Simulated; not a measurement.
# GeCF+ (quintet): one geometry, many settings

What do other methods and options give for GeCF+ (quintet) at this geometry, and how long do they take?

Method: the settings change from run to run; program: unnamed code, Gaussian basis.

33 further runs of the same task are left out: 10 for a known fault of the program, 8 that didn't finish, 15 set aside as unsound or not needed.

### Step 1. What is computed

The geometry is a PBE0/def2-TZVP stationary point (not a proven minimum) of the parent state, kept for this charge and spin. No spin-orbit coupling is included. The filled d shell of Ge may be among the frozen orbitals whatever the setting's name suggests; the logs give the count.

3 atoms, charge 1, spin multiplicity 5.

Atoms are counted from 1 here; the program's logs count them from 0.

Bond lengths: C1–Ge2 1.970 Å, Ge2–F3 1.753 Å. Angles: C1–Ge2–F3 100.8°.

### Step 2. NEVPT2(4,7)/STO-3G

The input, in.yaml:

```yaml
crystal:
  periodic: [false, false, false]
  atoms:
    - {symbol: C, position_ang: [0.000000, -1.003813, 1.529108]}
    - {symbol: Ge, position_ang: [0.000000, 0.345191, 0.093628]}
    - {symbol: F, position_ang: [0.000000, -0.685225, -1.324681]}
basis:
  gaussian: {orbitals: STO-3G, fitting: {mean_field: def2-universal-jkfit}}
total_charge: 1
magnetization: {spin_polarized: false, initial_magnetization: 4}
correlation: {method: sc_nevpt2, electrons: outside_noble_gas, active_space: {window: {electrons: 4, orbitals: 7}, states: [{multiplicity: 5, weights: [1, 1, 1]}], root: 1}}
scf: {lower_state_search: light}
output: {forces: true}
```

Started as:

```sh
> dft run in.yaml --threads 1 --pin off --events-out ev --progress --plain --max-ram 2393MiB
```

Output:

```text
Functional definition: HF
  name "HF"
  cite "Fock, Z. Phys. 61, 126 (1930) doi:10.1007/BF01340294"
  parent pbe
  exchange = exact_x
  correlation = 0
418 factors; integrals over basis functions are off by at most 1.6e-2 eV
mean field evaluation 1: about -59499.6018 eV, gradient 2.3e1 eV
mean field evaluation 2: about -59491.1003 eV, gradient 5.3e1 eV
mean field evaluation 4: about -59505.0934 eV, gradient 4.0e0 eV
mean field evaluation 8: about -59505.3605 eV, gradient 1.2e-1 eV
mean field evaluation 16: about -59504.8484 eV, gradient 3.1e0 eV
mean field evaluation 32: about -59505.3495 eV, gradient 1.1e0 eV
mean field -59505.36079421 eV, -2186.7816750049 hartree, gradient 1.7e-6 eV, S^2 6.000000; 3 other end points of the search recorded, 0 dependent functions left out
reference -59505.36079421 eV, -2186.7816750049 hartree; 25, 21 occupied and 3, 7 virtual orbitals, 418 factors
state -59505.17532375 eV, -2186.7748590913 hartree
state -59502.65392406 eV, -2186.6821993617 hartree
state -59501.27367771 eV, -2186.6314762441 hartree
state -59505.17532375 eV, -2186.7748590913 hartree; corrected -59506.71474332 eV, -2186.8314317171 hartree
state -59502.65392406 eV, -2186.6821993617 hartree; corrected -59503.93945028 eV, -2186.7294415790 hartree
state -59501.27367771 eV, -2186.6314762441 hartree; corrected -59502.70915773 eV, -2186.6842291617 hartree
the calculation of the forces begins
Total energy: -59503.93945028 eV, -2186.7294415790 hartree
Atom 0 at     0.000000    -1.003813     1.529108 Å, force    -0.000000    -1.064656     1.613187 eV/Å
Atom 1 at     0.000000     0.345191     0.093628 Å, force     0.000000     0.209894    -2.160941 eV/Å
Atom 2 at     0.000000    -0.685225    -1.324681 Å, force    -0.000000     0.854762     0.547754 eV/Å
Dipole moment:    -0.000000    -0.106299     0.816038 e Å
```

It took 1.4 s on 1 thread of AMD EPYC 9R14, shared host.


### Step 3. BCCD(T) on ROHF/cc-pVDZ

The input, in.yaml:

```yaml
crystal:
  periodic: [false, false, false]
  atoms:
    - {symbol: C, position_ang: [0.000000, -1.003813, 1.529108]}
    - {symbol: Ge, position_ang: [0.000000, 0.345191, 0.093628]}
    - {symbol: F, position_ang: [0.000000, -0.685225, -1.324681]}
basis:
  gaussian: {orbitals: cc-pVDZ}
total_charge: 1
magnetization: {spin_polarized: false, initial_magnetization: 4}
correlation: {method: bccd_t, electrons: outside_noble_gas, diis_vectors: 4}
```

The command is unchanged.

Output:

```text
Functional definition: HF
  name "HF"
  cite "Fock, Z. Phys. 61, 126 (1930) doi:10.1007/BF01340294"
  parent pbe
  exchange = exact_x
  correlation = 0
592 factors; integrals over basis functions are off by at most 7.1e-4 eV
mean field evaluation 1: about -60188.5446 eV, gradient 5.5e1 eV
mean field evaluation 2: about -60188.6068 eV, gradient 5.5e1 eV
mean field evaluation 4: about -60194.8449 eV, gradient 1.7e1 eV
mean field evaluation 8: about -60195.8758 eV, gradient 1.9e0 eV
mean field evaluation 16: about -60195.9396 eV, gradient 2.9e-6 eV
mean field evaluation 32: about -60189.8156 eV, gradient 2.4e1 eV
mean field evaluation 64: about -60190.6192 eV, gradient 2.7e-1 eV
mean field evaluation 96: about -60189.2379 eV, gradient 5.7e0 eV
mean field evaluation 128: about -60193.1901 eV, gradient 3.4e-2 eV
mean field evaluation 160: about -60192.4761 eV, gradient 4.4e0 eV
mean field evaluation 192: about -60187.7358 eV, gradient 2.9e1 eV
mean field evaluation 224: about -60193.2766 eV, gradient 1.3e-3 eV
mean field -60195.93962202 eV, -2212.1599788358 hartree, gradient 2.0e-6 eV, S^2 6.000000; 1 other end points of the search recorded, 0 dependent functions left out
mean field evaluation 256: about -60194.0816 eV, gradient 8.2e0 eV
determinant -60195.93962202 eV, -2212.1599788358 hartree, with singles and doubles -60204.65794673 eV, -2212.4803713596 hartree
determinant -60193.19000177 eV, -2212.0589321553 hartree, with singles and doubles -60201.55019707 eV, -2212.3661636661 hartree
16 core orbitals not correlated: weight in the atoms' cores, before any rotation towards them, 0.983 or more for the frozen orbitals, at most 0.019 for the correlated occupied ones
reference -60195.93962202 eV, -2212.1599788358 hartree; 9, 5 occupied and 30, 34 virtual orbitals, 592 factors
second order -8.09865922 eV of doubles, -0.06789464 eV of singles
cycle   1  -8.67047704 eV  change    4.8e-2 eV  update   2.4e-2
cycle   2  -8.67844602 eV  change   -8.0e-3 eV  update   8.9e-3
cycle   3  -8.68238009 eV  change   -3.9e-3 eV  update   5.0e-3
cycle   4  -8.67746666 eV  change    4.9e-3 eV  update   3.1e-3
cycle   5  -8.68034563 eV  change   -2.9e-3 eV  update   2.0e-3
cycle   6  -8.68060586 eV  change   -2.6e-4 eV  update   9.9e-4
cycle   7  -8.68020527 eV  change    4.0e-4 eV  update   3.7e-4
cycle   8  -8.68030930 eV  change   -1.0e-4 eV  update   1.7e-4
cycle   9  -8.68026306 eV  change    4.6e-5 eV  update   8.1e-5
cycle  10  -8.68027992 eV  change   -1.7e-5 eV  update   4.6e-5
cycle  11  -8.68026956 eV  change    1.0e-5 eV  update   2.8e-5
cycle  12  -8.68027731 eV  change   -7.8e-6 eV  update   2.0e-5
cycle  13  -8.68027885 eV  change   -1.5e-6 eV  update   1.1e-5
cycle  14  -8.68028129 eV  change   -2.4e-6 eV  update   5.7e-6
perturbative correction -0.31570320 eV, -0.0116018787 hartree
Total energy: -60204.93560651 eV, -2212.4905751681 hartree
```

Wall time 4.3 s (1 thread of AMD EPYC 9R14, shared host).

From the report: correlation -8.9960 eV; largest double amplitude 0.06.

### Step 4. CCSDT(Q)/B/STO-3G

Changes to in.yaml since step 3:

```diff
@@ -7,5 +7,7 @@
 basis:
-  gaussian: {orbitals: cc-pVDZ}
+  gaussian: {orbitals: STO-3G, fitting: {mean_field: def2-universal-jkfit}}
 total_charge: 1
 magnetization: {spin_polarized: false, initial_magnetization: 4}
-correlation: {method: bccd_t, electrons: outside_noble_gas, diis_vectors: 4}
+hamiltonian: {xc: {name: r2SCAN}, pseudopotentials: {relativity: scalar}}
+correlation: {method: ccsdt_q_b, electrons: all}
+scf: {lower_state_search: full}
```

Same command.

Output:

```text
Functional definition: r2SCAN
  name "r2SCAN"
  cite "Furness, Kaplan, Ning, Perdew & Sun, J. Phys. Chem. Lett. 11, 8208 (2020) doi:10.1021/acs.jpclett.0c02405"
  cite "Furness, Kaplan, Ning, Perdew & Sun, J. Phys. Chem. Lett. 11, 9248 (2020) doi:10.1021/acs.jpclett.0c03077"
  parent r2scan
  parameter k0 = 0.174
  parameter k1 = 0.065
  parameter a1 = 4.9479
  exchange = r2scan_x(k0 = k0, k1 = k1, a1 = a1)
  correlation = r2scan_c
418 factors; integrals over basis functions are off by at most 1.6e-2 eV
mean field evaluation 1: about -59572.6179 eV, gradient 3.4e2 eV
mean field evaluation 2: about -59572.6148 eV, gradient 3.4e2 eV
mean field evaluation 4: about -59081.6589 eV, gradient 1.2e2 eV
mean field evaluation 8: about -59713.4948 eV, gradient 1.9e2 eV
mean field evaluation 16: about -60014.1341 eV, gradient 3.1e-2 eV
mean field evaluation 32: about -60012.2283 eV, gradient 5.9e-2 eV
mean field evaluation 64: about -60013.8672 eV, gradient 2.1e0 eV
mean field evaluation 96: about -60013.8568 eV, gradient 2.1e0 eV
mean field evaluation 128: about -59936.9237 eV, gradient 8.7e1 eV
mean field evaluation 160: about -59993.4999 eV, gradient 2.4e1 eV
mean field evaluation 192: about -59977.1788 eV, gradient 9.0e1 eV
mean field evaluation 224: about -59930.4772 eV, gradient 8.1e1 eV
mean field evaluation 256: about -60010.2820 eV, gradient 2.2e1 eV
mean field evaluation 288: about -59969.9724 eV, gradient 8.5e1 eV
mean field evaluation 320: about -60002.1110 eV, gradient 3.6e1 eV
mean field -60014.16351137 eV, -2205.4798299817 hartree, gradient 5.4e-6 eV, S^2 6.000000; 15 other end points of the search recorded, 0 dependent functions left out
mean field evaluation 352: about -59964.3331 eV, gradient 3.5e0 eV
mean field evaluation 384: about -59961.4928 eV, gradient 3.4e-1 eV
reference -59962.39601462 eV, -2203.5774095656 hartree; 25, 21 occupied and 3, 7 virtual orbitals, 418 factors
second order -3.37812011 eV of doubles, -1.48120977 eV of singles
cycle   1  -3.80909893 eV  change    7.4e-1 eV  update   2.1e-1
cycle   2  -4.64314547 eV  change   -8.3e-1 eV  update   1.9e-1
cycle   3  -5.05422085 eV  change   -4.1e-1 eV  update   4.5e-2
cycle   4  -5.10063451 eV  change   -4.6e-2 eV  update   2.1e-2
cycle   5  -5.10491341 eV  change   -4.3e-3 eV  update   1.1e-2
cycle   6  -5.11500852 eV  change   -1.0e-2 eV  update   6.5e-3
cycle   7  -5.11826614 eV  change   -3.3e-3 eV  update   3.4e-3
cycle   8  -5.11548229 eV  change    2.8e-3 eV  update   2.4e-3
cycle   9  -5.11511794 eV  change    3.6e-4 eV  update   1.5e-3
cycle  10  -5.11833584 eV  change   -3.2e-3 eV  update   1.1e-3
cycle  11  -5.11903828 eV  change   -7.0e-4 eV  update   7.3e-4
cycle  12  -5.11867682 eV  change    3.6e-4 eV  update   5.4e-4
cycle  13  -5.11857866 eV  change    9.8e-5 eV  update   3.6e-4
cycle  14  -5.11865258 eV  change   -7.4e-5 eV  update   2.1e-4
cycle  15  -5.11847524 eV  change    1.8e-4 eV  update   1.4e-4
cycle  16  -5.11855622 eV  change   -8.1e-5 eV  update   9.6e-5
cycle  17  -5.11861618 eV  change   -6.0e-5 eV  update   6.7e-5
cycle  18  -5.11861062 eV  change    5.6e-6 eV  update   4.2e-5
cycle  19  -5.11859756 eV  change    1.3e-5 eV  update   2.8e-5
cycle  20  -5.11860033 eV  change   -2.8e-6 eV  update   1.7e-5
cycle  21  -5.11858509 eV  change    1.5e-5 eV  update   1.0e-5
cycle  22  -5.11857827 eV  change    6.8e-6 eV  update   5.7e-6
cycle  23  -5.11858633 eV  change   -8.1e-6 eV  update   3.5e-6
cycle  24  -5.11859187 eV  change   -5.5e-6 eV  update   2.3e-6
perturbative correction -0.05398784 eV, -0.0019840167 hartree
WARN: these amplitudes may be one of several solutions (largest doubles amplitude 0.09, level shift 0.94 eV)
Total energy: -59967.56859434 eV, -2203.7674983640 hartree
Relativity: scalar
```

It took 37 s on 1 thread of AMD EPYC 9R14, shared host; peak memory 1.2 GiB.

From the report: correlation -5.1726 eV; T1 0.037; largest double amplitude 0.09. The orbitals are Kohn-Sham ones, so correlation energy and T1 don't compare with those on Hartree-Fock orbitals. The report flags that the cluster equations may have other roots.

### Step 5. CCSDT on UHF/STO-3G

The input, in.yaml:

```yaml
crystal:
  periodic: [false, false, false]
  atoms:
    - {symbol: C, position_ang: [0.000000, -1.003813, 1.529108]}
    - {symbol: Ge, position_ang: [0.000000, 0.345191, 0.093628]}
    - {symbol: F, position_ang: [0.000000, -0.685225, -1.324681]}
basis:
  gaussian: {orbitals: STO-3G}
total_charge: 1
magnetization: {spin_polarized: true, initial_magnetization: 4}
correlation: {method: ccsdt, electrons: all}
scf: {lower_state_search: light}
output: {forces: true}
```

The command is unchanged.

Output:

```text
Functional definition: HF
  name "HF"
  cite "Fock, Z. Phys. 61, 126 (1930) doi:10.1007/BF01340294"
  parent pbe
  exchange = exact_x
  correlation = 0
408 factors; integrals over basis functions are off by at most 5.0e-8 eV
mean field evaluation 1: about -59500.5861 eV, gradient 1.8e1 eV
mean field evaluation 2: about -59500.6398 eV, gradient 1.8e1 eV
mean field evaluation 4: about -59505.0286 eV, gradient 3.5e0 eV
mean field evaluation 8: about -59505.4968 eV, gradient 1.8e-1 eV
mean field evaluation 16: about -59503.7532 eV, gradient 1.2e1 eV
mean field evaluation 32: about -59501.0081 eV, gradient 6.8e0 eV
mean field evaluation 64: about -59504.2741 eV, gradient 6.8e-1 eV
mean field evaluation 96: about -59505.1491 eV, gradient 1.8e0 eV
mean field evaluation 128: about -59504.9133 eV, gradient 5.3e0 eV
mean field evaluation 160: about -59500.5147 eV, gradient 4.1e0 eV
mean field evaluation 192: about -59504.8282 eV, gradient 7.9e-1 eV
mean field evaluation 224: about -59505.4974 eV, gradient 3.9e-3 eV
mean field evaluation 256: about -59499.5296 eV, gradient 8.0e0 eV
mean field evaluation 288: about -59502.3762 eV, gradient 1.6e0 eV
mean field evaluation 320: about -59504.8170 eV, gradient 8.3e-1 eV
mean field evaluation 352: about -59505.4974 eV, gradient 3.6e-3 eV
mean field evaluation 384: about -59502.0662 eV, gradient 9.5e-4 eV
mean field evaluation 416: about -59500.7748 eV, gradient 6.3e-1 eV
mean field evaluation 448: about -59502.8163 eV, gradient 1.9e-1 eV
mean field evaluation 480: about -59501.8081 eV, gradient 8.8e-2 eV
mean field evaluation 512: about -59498.0408 eV, gradient 1.6e0 eV
mean field evaluation 544: about -59499.9768 eV, gradient 2.9e-2 eV
mean field evaluation 576: about -59499.7975 eV, gradient 3.2e-1 eV
mean field evaluation 608: about -59502.0639 eV, gradient 3.8e-1 eV
mean field evaluation 640: about -59504.1775 eV, gradient 4.6e-2 eV
mean field evaluation 672: about -59505.2796 eV, gradient 1.5e0 eV
mean field evaluation 704: about -59496.4401 eV, gradient 1.8e-3 eV
mean field evaluation 736: about -59505.4974 eV, gradient 5.5e-4 eV
mean field evaluation 768: about -59503.5621 eV, gradient 4.9e0 eV
mean field evaluation 800: about -59497.0359 eV, gradient 4.1e0 eV
mean field evaluation 832: about -59504.1822 eV, gradient 4.9e-1 eV
mean field evaluation 864: about -59505.4960 eV, gradient 6.0e-2 eV
mean field evaluation 896: about -59503.9218 eV, gradient 1.9e0 eV
mean field evaluation 928: about -59504.1913 eV, gradient 1.9e-1 eV
mean field -59505.49737722 eV, -2186.7866943382 hartree, gradient 2.5e-6 eV, S^2 6.038444; 16 other end points of the search recorded, 0 dependent functions left out
determinant -59505.49737722 eV, -2186.7866943382 hartree, with singles and doubles -59507.90539326 eV, -2186.8751872953 hartree
determinant -59504.19330070 eV, -2186.7387704098 hartree, with singles and doubles -59506.06611256 eV, -2186.8075949763 hartree
determinant -59504.17754599 eV, -2186.7381914351 hartree, with singles and doubles -59506.06576283 eV, -2186.8075821239 hartree
determinant -59502.81464127 eV, -2186.6881056103 hartree, with singles and doubles -59504.94539368 eV, -2186.7664093170 hartree
determinant -59502.06618345 eV, -2186.6606002928 hartree, with singles and doubles -59503.62683505 eV, -2186.7179531812 hartree
determinant -59502.03918945 eV, -2186.6596082815 hartree, with singles and doubles -59503.61659093 eV, -2186.7175767169 hartree
reference -59505.49737722 eV, -2186.7866943382 hartree; 25, 21 occupied and 3, 7 virtual orbitals, 408 factors
second order -1.67953307 eV of doubles, -0.00000000 eV of singles
cycle   1  -1.91300125 eV  change   -2.3e-1 eV  update   1.3e-1
cycle   2  -2.23495335 eV  change   -3.2e-1 eV  update   8.8e-2
cycle   3  -2.60573035 eV  change   -3.7e-1 eV  update   5.7e-2
cycle   4  -2.68281616 eV  change   -7.7e-2 eV  update   2.6e-2
cycle   5  -2.71029131 eV  change   -2.7e-2 eV  update   1.7e-2
cycle   6  -2.72132544 eV  change   -1.1e-2 eV  update   9.4e-3
cycle   7  -2.73268446 eV  change   -1.1e-2 eV  update   5.8e-3
cycle   8  -2.72622771 eV  change    6.5e-3 eV  update   3.6e-3
cycle   9  -2.72459487 eV  change    1.6e-3 eV  update   2.6e-3
cycle  10  -2.73197677 eV  change   -7.4e-3 eV  update   1.6e-3
cycle  11  -2.73165779 eV  change    3.2e-4 eV  update   1.3e-3
cycle  12  -2.73165753 eV  change    2.6e-7 eV  update   7.1e-4
cycle  13  -2.73086609 eV  change    7.9e-4 eV  update   5.0e-4
cycle  14  -2.73030927 eV  change    5.6e-4 eV  update   3.8e-4
cycle  15  -2.73028316 eV  change    2.6e-5 eV  update   2.1e-4
cycle  16  -2.73033999 eV  change   -5.7e-5 eV  update   1.7e-4
cycle  17  -2.73042106 eV  change   -8.1e-5 eV  update   1.0e-4
cycle  18  -2.73042241 eV  change   -1.4e-6 eV  update   6.9e-5
cycle  19  -2.73045712 eV  change   -3.5e-5 eV  update   4.4e-5
cycle  20  -2.73039378 eV  change    6.3e-5 eV  update   3.3e-5
cycle  21  -2.73035401 eV  change    4.0e-5 eV  update   1.9e-5
cycle  22  -2.73034090 eV  change    1.3e-5 eV  update   1.5e-5
cycle  23  -2.73034741 eV  change   -6.5e-6 eV  update   9.9e-6
cycle  24  -2.73034509 eV  change    2.3e-6 eV  update   8.2e-6
cycle  25  -2.73035749 eV  change   -1.2e-5 eV  update   5.0e-6
cycle  26  -2.73036306 eV  change   -5.6e-6 eV  update   3.3e-6
cycle  27  -2.73036414 eV  change   -1.1e-6 eV  update   2.3e-6
cycle  28  -2.73036245 eV  change    1.7e-6 eV  update   1.4e-6
cycle  29  -2.73036231 eV  change    1.4e-7 eV  update   1.0e-6
cycle  30  -2.73036109 eV  change    1.2e-6 eV  update   7.4e-7
the calculation of the forces begins
Total energy: -59508.22773831 eV, -2186.8870332575 hartree
Atom 0 at     0.000000    -1.003813     1.529108 Å, force     0.000000     1.818246    -1.478491 eV/Å
Atom 1 at     0.000000     0.345191     0.093628 Å, force    -0.000000    -2.871594     0.626014 eV/Å
Atom 2 at     0.000000    -0.685225    -1.324681 Å, force     0.000000     1.053348     0.852478 eV/Å
Dipole moment:    -0.000000     0.159330     0.193085 e Å
```

Wall time 64 s (1 thread of AMD EPYC 9R14, shared host); peak memory 0.7 GiB.

From the report: ⟨S²⟩ of the determinant 6.038 (pure quintet: 6.00); correlation -2.7304 eV; T1 0.026; largest double amplitude 0.08.

### Step 6. All runs side by side

Where basis and cores are those of an earlier UCCSDT(Q)/cc-pVDZ run (-60205.0179 eV), and the state is the same kind, the miss against it is given. † marks a result that the program doubts.

```
                                                   level         correlated  functions  energy (eV)  from UCCSDT(Q) (meV)   time
       NEVPT2(4,7)/STO-3G (excited root 1 of an average)  outside noble gas         28  -59503.9395                        1.4 s
                                 BCCD(T) on ROHF/cc-pVDZ  outside noble gas         55  -60204.9356                  82.3  4.3 s
CCSDT(Q)/B/STO-3G (on r2SCAN orbitals, relativity set) †                all         28  -59967.5686                         37 s
                                     CCSDT on UHF/STO-3G                all         28  -59508.2277                         64 s
```

### Step 7. What came out

| quantity | value |
| --- | --- |
| runs | 4 |
| quickest | NEVPT2(4,7)/STO-3G (excited root 1 of an average), 1.4 s |
| slowest | CCSDT on UHF/STO-3G, 64 s |

**Reading.** Total energies in different bases, with other cores or another treatment of relativity can't be set against each other. CCSDT on UHF/STO-3G took 47 times as long as NEVPT2(4,7)/STO-3G (excited root 1 of an average); the jobs differ in more than the method.
